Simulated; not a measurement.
# InH3+ (quartet): correlated methods under varied settings

Aim: run InH3+ (quartet) at one geometry under a spread of methods and options, and see what each costs and gives.

Method: the settings change from run to run; program: unnamed code, Gaussian basis.

24 further runs of the same task are left out: 8 for a known fault of the program, 1 for a mislabelled method, 4 that didn't finish, 11 set aside as unsound or not needed.

### 1 The system

The geometry is a PBE0/def2-TZVP stationary point (not a proven minimum) of the parent state, kept for this charge and spin. No spin-orbit coupling is included. Elements past krypton take def2 core potentials.

4 atoms, charge 1, spin multiplicity 4.

Atoms are counted from 1 here; the program's logs count them from 0.

Bond lengths: In1–H3 1.669 Å, In1–H4 1.668 Å. Angles: H3–In1–H4 174.7°.

Coordinates:

```xyz
4
H3In
In    0.0000   -0.0188    0.0006
H     0.0000    2.3330   -0.0684
H     0.0000   -0.1443   -1.6632
H     0.0000   -0.0483    1.6687
```

### 2 BCCD(T) on ROHF/def2-SVPD

in.yaml

```yaml
crystal:
  periodic: [false, false, false]
  atoms:
    - {symbol: In, position_ang: [0.000000, -0.018790, 0.000553]}
    - {symbol: H, position_ang: [0.000000, 2.333049, -0.068435]}
    - {symbol: H, position_ang: [0.000000, -0.144290, -1.663229]}
    - {symbol: H, position_ang: [0.000000, -0.048336, 1.668675]}
basis:
  gaussian: {orbitals: def2-SVPD}
total_charge: 1
magnetization: {spin_polarized: false, initial_magnetization: 3}
correlation: {method: bccd_t, electrons: outside_noble_gas, diis_vectors: 4}
```

Command:

```sh
dft run in.yaml --threads 1 --pin off --events-out ev --progress --plain --max-ram 2393MiB
```

Standard output, shortened:

```text
Functional definition: HF
  name "HF"
  cite "Fock, Z. Phys. 61, 126 (1930) doi:10.1007/BF01340294"
  parent pbe
[...]
663 factors; integrals over basis functions are off by at most 3.5e-4 eV
[...]
mean field -5180.26513547 eV, -190.3712324187 hartree, gradient 3.1e-6 eV, S^2 3.750000; 16 other end points of the search recorded, 0 dependent functions left out
[...]
determinant -5180.26513547 eV, -190.3712324187 hartree, with singles and doubles -5181.95567361 eV, -190.4333585496 hartree
determinant -5180.26463321 eV, -190.3712139610 hartree, with singles and doubles -5181.95559674 eV, -190.4333557244 hartree
determinant -5180.25695016 eV, -190.3709316142 hartree, with singles and doubles -5181.92800784 eV, -190.4323418513 hartree
determinant -5180.04626987 eV, -190.3631892564 hartree, with singles and doubles -5182.06745589 eV, -190.4374664726 hartree
determinant -5178.64402153 eV, -190.3116575802 hartree, with singles and doubles -5180.65879413 eV, -190.3856991075 hartree
determinant -5177.93739967 eV, -190.2856897059 hartree, with singles and doubles -5180.22118450 eV, -190.3696172503 hartree
determinant -5180.26513547 eV, -190.3712324187 hartree, with singles and doubles -5182.00369661 eV, -190.4351233621 hartree
determinant -5180.26463321 eV, -190.3712139610 hartree, with singles and doubles -5182.00365486 eV, -190.4351218278 hartree
determinant -5180.25695016 eV, -190.3709316142 hartree, with singles and doubles -5181.92570827 eV, -190.4322573436 hartree
determinant -5180.04626987 eV, -190.3631892564 hartree, with singles and doubles -5182.04026470 eV, -190.4364672148 hartree
determinant -5180.26513547 eV, -190.3712324187 hartree, with singles and doubles -5182.01314825 eV, -190.4354707035 hartree
determinant -5180.26463321 eV, -190.3712139610 hartree, with singles and doubles -5182.01311468 eV, -190.4354694700 hartree
determinant -5180.25695016 eV, -190.3709316142 hartree, with singles and doubles -5181.92730704 eV, -190.4323160972 hartree
determinant -5180.04626987 eV, -190.3631892564 hartree, with singles and doubles -5182.04094194 eV, -190.4364921028 hartree
[...]
9 core orbitals not correlated: weight in the atoms' cores, before any rotation towards them, 0.981 or more for the frozen orbitals, at most 0.014 for the correlated occupied ones
reference -5180.04626987 eV, -190.3631892564 hartree; 4, 1 occupied and 43, 46 virtual orbitals, 663 factors
second order -1.35142893 eV of doubles, -0.15237411 eV of singles
cycle   1  -2.00208441 eV  change   -7.4e-3 eV  update   3.7e-3
[...]
cycle  11  -1.99841217 eV  change   -1.8e-7 eV  update   1.5e-6
perturbative correction -0.04680068 eV, -0.0017198931 hartree
WARN: these amplitudes may be one of several solutions (largest doubles amplitude 0.15, level shift 3.18 eV)
Total energy: -5182.09148272 eV, -190.4383494422 hartree
```

Run time: 11 s. Hardware: 1 thread of Arm Neoverse V2, shared host.

From the report: correlation -2.0452 eV; largest double amplitude 0.15. The report flags that the cluster equations may have other roots.

### 3 CCSDT(Q)/B on ROHF/def2-mTZVP

in.yaml, as its differences from that of step 2:

```diff
@@ -8,5 +8,6 @@
 basis:
-  gaussian: {orbitals: def2-SVPD}
+  gaussian: {orbitals: def2-mTZVP}
 total_charge: 1
 magnetization: {spin_polarized: false, initial_magnetization: 3}
-correlation: {method: bccd_t, electrons: outside_noble_gas, diis_vectors: 4}
+correlation: {method: ccsdt_q_b, electrons: outside_noble_gas}
+scf: {lower_state_search: off}
```

Same command.

Standard output, shortened:

```text
Functional definition: HF
  name "HF"
  cite "Fock, Z. Phys. 61, 126 (1930) doi:10.1007/BF01340294"
  parent pbe
[...]
943 factors; integrals over basis functions are off by at most 2.1e-7 eV
[...]
mean field -5180.16687588 eV, -190.3676214452 hartree, gradient 9.1e-6 eV, S^2 3.750000; 0 other end points of the search recorded, 0 dependent functions left out
9 core orbitals not correlated: weight in the atoms' cores, before any rotation towards them, 0.973 or more for the frozen orbitals, at most 0.023 for the correlated occupied ones
reference -5180.16687588 eV, -190.3676214452 hartree; 4, 1 occupied and 32, 35 virtual orbitals, 943 factors
second order -0.90367343 eV of doubles, -0.02791239 eV of singles
cycle   1  -1.18726781 eV  change   -2.6e-1 eV  update   7.5e-2
[...]
cycle  18  -1.66795537 eV  change   -2.6e-7 eV  update   4.8e-7
perturbative correction -0.00063609 eV, -0.0000233758 hartree
Total energy: -5181.83546734 eV, -190.4289410504 hartree
Checks for a lower state left out: stability, starts, cluster_reference, orbital_swaps, neighbouring_geometries, increment
```

Run time: 5.5 s. Hardware: 1 thread of Arm Neoverse V2, shared host.

From the report: correlation -1.6686 eV; T1 0.126; largest double amplitude 0.13.

### 4 CCSD on UHF/def2-SVP

in.yaml

```yaml
crystal:
  periodic: [false, false, false]
  atoms:
    - {symbol: In, position_ang: [0.000000, -0.018790, 0.000553]}
    - {symbol: H, position_ang: [0.000000, 2.333049, -0.068435]}
    - {symbol: H, position_ang: [0.000000, -0.144290, -1.663229]}
    - {symbol: H, position_ang: [0.000000, -0.048336, 1.668675]}
basis:
  gaussian: {orbitals: def2-SVP}
total_charge: 1
magnetization: {spin_polarized: true, initial_magnetization: 3}
hamiltonian: {pseudopotentials: {relativity: none}}
correlation: {method: ccsd, electrons: all}
accuracy: high
scf: {lower_state_search: light}
output: {forces: true}
```

Same command.

Standard output, shortened:

```text
Functional definition: HF
  name "HF"
  cite "Fock, Z. Phys. 61, 126 (1930) doi:10.1007/BF01340294"
  parent pbe
[...]
965 factors; integrals over basis functions are off by at most 3.1e-9 eV
[...]
mean field -5180.58209839 eV, -190.3828805912 hartree, gradient 2.2e-8 eV, S^2 3.879854; 12 other end points of the search recorded, 0 dependent functions left out
determinant -5180.58209839 eV, -190.3828805912 hartree, with singles and doubles -5183.04629218 eV, -190.4734380428 hartree
determinant -5180.54136841 eV, -190.3813837921 hartree, with singles and doubles -5183.00097127 eV, -190.4717725299 hartree
determinant -5180.33593856 eV, -190.3738343841 hartree, with singles and doubles -5183.16517698 eV, -190.4778069786 hartree
determinant -5178.93575012 eV, -190.3223784080 hartree, with singles and doubles -5181.72261141 eV, -190.4247936717 hartree
[...]
determinant -5180.54136841 eV, -190.3813837921 hartree, with singles and doubles -5183.02981972 eV, -190.4728326910 hartree
determinant -5180.33593856 eV, -190.3738343841 hartree, with singles and doubles -5183.16280278 eV, -190.4777197283 hartree
reference -5180.33593856 eV, -190.3738343841 hartree; 13, 10 occupied and 28, 31 virtual orbitals, 965 factors
second order -2.26124002 eV of doubles, -0.00000000 eV of singles
cycle   1  -2.82686668 eV  change   -2.5e-6 eV  update   3.5e-6
[...]
cycle  14  -2.82686924 eV  change    1.2e-9 eV  update   1.3e-9
[...]
Total energy: -5183.16280779 eV, -190.4777199124 hartree
Atom 0 at     0.000000    -0.018790     0.000553 Å, force    -0.000000     0.659476    -0.020816 eV/Å
Atom 1 at     0.000000     2.333049    -0.068435 Å, force     0.000000    -0.221339     0.006767 eV/Å
Atom 2 at     0.000000    -0.144290    -1.663229 Å, force     0.000000    -0.268476    -1.703313 eV/Å
Atom 3 at     0.000000    -0.048336     1.668675 Å, force     0.000000    -0.169662     1.717361 eV/Å
Dipole moment:     0.000000     0.123322    -0.003648 e Å
```

It took 30 s on 1 thread of Arm Neoverse V2, shared host; peak memory 0.26 GiB.

From the report: ⟨S²⟩ of the determinant 3.820 (pure quartet: 3.75); correlation -2.8269 eV; T1 0.015; largest double amplitude 0.15.

### 5 CISD/def2-SVPD

in.yaml

```yaml
crystal:
  periodic: [false, false, false]
  atoms:
    - {symbol: In, position_ang: [0.000000, -0.018790, 0.000553]}
    - {symbol: H, position_ang: [0.000000, 2.333049, -0.068435]}
    - {symbol: H, position_ang: [0.000000, -0.144290, -1.663229]}
    - {symbol: H, position_ang: [0.000000, -0.048336, 1.668675]}
basis:
  gaussian: {orbitals: def2-SVPD}
total_charge: 1
magnetization: {spin_polarized: false, initial_magnetization: 3}
correlation: {active_space: {ras: {orbitals: [1, 3, 43], electrons: 5, max_holes: 2, max_particles: 2}, fixed_orbitals: true}}
accuracy: high
scf: {lower_state_search: off}
output: {forces: true}
```

Launched as before.

Standard output, shortened:

```text
Functional definition: HF
  name "HF"
  cite "Fock, Z. Phys. 61, 126 (1930) doi:10.1007/BF01340294"
  parent pbe
[...]
1288 factors; integrals over basis functions are off by at most 2.7e-9 eV
[...]
mean field -5180.26519094 eV, -190.3712344574 hartree, gradient 7.7e-8 eV, S^2 3.750000; 0 other end points of the search recorded, 0 dependent functions left out
reference -5180.26519094 eV, -190.3712344574 hartree; 13, 10 occupied and 43, 46 virtual orbitals, 1288 factors
state -5182.01998876 eV, -190.4357220876 hartree
[...]
Total energy: -5182.01998876 eV, -190.4357220876 hartree
Atom 0 at     0.000000    -0.018790     0.000553 Å, force     0.000000     0.614162     0.252107 eV/Å
Atom 1 at     0.000000     2.333049    -0.068435 Å, force    -0.000000    -0.149530     0.000877 eV/Å
Atom 2 at     0.000000    -0.144290    -1.663229 Å, force    -0.000000    -0.295724    -2.199366 eV/Å
Atom 3 at     0.000000    -0.048336     1.668675 Å, force    -0.000000    -0.168909     1.946383 eV/Å
Dipole moment:    -0.000000     0.118344    -0.045210 e Å
Checks for a lower state left out: starts, cluster_reference, orbital_swaps, neighbouring_geometries, increment
```

Run time: 6 s. Hardware: 1 thread of Arm Neoverse V2, shared host; peak memory 0.28 GiB.

From the report: 15,311 determinants.

### 6 BCCD(T) on UHF/def2-SVP

in.yaml

```yaml
crystal:
  periodic: [false, false, false]
  atoms:
    - {symbol: In, position_ang: [0.000000, -0.018790, 0.000553]}
    - {symbol: H, position_ang: [0.000000, 2.333049, -0.068435]}
    - {symbol: H, position_ang: [0.000000, -0.144290, -1.663229]}
    - {symbol: H, position_ang: [0.000000, -0.048336, 1.668675]}
basis:
  gaussian: {orbitals: def2-SVP}
total_charge: 1
magnetization: {spin_polarized: true, initial_magnetization: 3}
correlation: {method: bccd_t, electrons: outside_noble_gas}
```

The command is unchanged.

Standard output, shortened:

```text
Functional definition: HF
  name "HF"
  cite "Fock, Z. Phys. 61, 126 (1930) doi:10.1007/BF01340294"
  parent pbe
[...]
492 factors; integrals over basis functions are off by at most 6.8e-4 eV
[...]
mean field -5180.58201695 eV, -190.3828775981 hartree, gradient 6.3e-6 eV, S^2 3.879854; 12 other end points of the search recorded, 0 dependent functions left out
determinant -5180.58201695 eV, -190.3828775981 hartree, with singles and doubles -5181.84239771 eV, -190.4291957369 hartree
determinant -5180.54128778 eV, -190.3813808288 hartree, with singles and doubles -5181.79428104 eV, -190.4274274818 hartree
determinant -5180.33585785 eV, -190.3738314181 hartree, with singles and doubles -5181.94015444 eV, -190.4327882305 hartree
determinant -5178.93566746 eV, -190.3223753705 hartree, with singles and doubles -5180.50414597 eV, -190.3800158925 hartree
[...]
determinant -5180.58201695 eV, -190.3828775981 hartree, with singles and doubles -5181.90717434 eV, -190.4315762342 hartree
determinant -5180.54128778 eV, -190.3813808288 hartree, with singles and doubles -5181.80183541 eV, -190.4277051000 hartree
determinant -5180.33585785 eV, -190.3738314181 hartree, with singles and doubles -5181.92982829 eV, -190.4324087515 hartree
9 core orbitals not correlated: weight in the atoms' cores, before any rotation towards them, 0.974 or more for the frozen orbitals, at most 0.019 for the correlated occupied ones
reference -5180.33585785 eV, -190.3738314181 hartree; 4, 1 occupied and 28, 31 virtual orbitals, 492 factors
second order -1.03646151 eV of doubles, -0.00000000 eV of singles
cycle   1  -1.59391061 eV  change    6.0e-5 eV  update   6.4e-3
[...]
cycle   9  -1.58940773 eV  change   -1.8e-7 eV  update   4.2e-6
perturbative correction -0.03562826 eV, -0.0013093144 hartree
Total energy: -5181.96089383 eV, -190.4335503892 hartree
```

Run time: 3.3 s. Hardware: 1 thread of Arm Neoverse V2, shared host.

From the report: ⟨S²⟩ of the determinant 3.820 (pure quartet: 3.75); correlation -1.6250 eV; largest double amplitude 0.16.

(Part 1 of 2 ends here.)
